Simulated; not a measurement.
MoPd under changes of volume

One of the cells (15.492 Å³/atom); the others are scaled copies at fixed shape and fractional positions:

```xyz
2
Lattice="1.3877 0.8012 4.6448 -1.3877 0.8012 4.6448 0.0000 -1.6023 4.6448" Properties=species:S:1:pos:R:3 pbc="T T T"
Pd    0.0000    0.0000    6.9672
Mo    0.0000    0.0000    0.0000
```

The cell comes from a database or a generator and needn't be the stable form of this composition.

- Program: an electronic-structure code
- Functional: PBEsol
- Potentials or basis: all-electron LAPW, scalar-relativistic
- Cutoff: 281 eV (chosen from the basis error)
- Basis error allowed: 0.0005 eV/atom
- k mesh: 11 × 11 × 11
- Occupations: fermi-dirac, width 0.05 eV
- Spin: no spin polarisation

```tsv
volume (Å³/atom)	energy over the lowest point (meV/atom)	pressure (GPa)
14.562	3.33	4.5
14.872	0.00	-0.9
15.182	?	?
15.492	21.80	-9.9
15.801	44.82	-13.7
16.111	74.69	-17.0
16.421	110.63	-20.0
```

**Question.** What does the run at 15.182 Å³/atom give?

**Answer.** Energy over the lowest point 6.53 meV/atom; pressure -5.7 GPa.

Worked out: A Birch-Murnaghan fit of order 3 (a polynomial in V^(-2/3)) to the other rows has its minimum at 14.82 Å³/atom with B0 = V·E''(V) = 250 GPa and B' = 4.9 at fixed shape and positions, which overstates the stiffness. It gives 6.53 meV/atom at 15.182 Å³/atom, against the run's 6.53, and -dE/dV = -5.7 GPa, against -5.7.

Energies are extrapolated to zero smearing.

Timing: 7 timed runs behind this (PBEsol single point; inputs of 2 atoms) needed 51 to 59 s of wall time each (median 53 s), on one thread of Arm Neoverse V2. Launch command: `dft run input.yaml --threads 1 --pin off --max-ram 3072MiB --backend cpu --events-out ev --progress --plain --runs-dir out`. The hosts were shared, and the program was a development build.
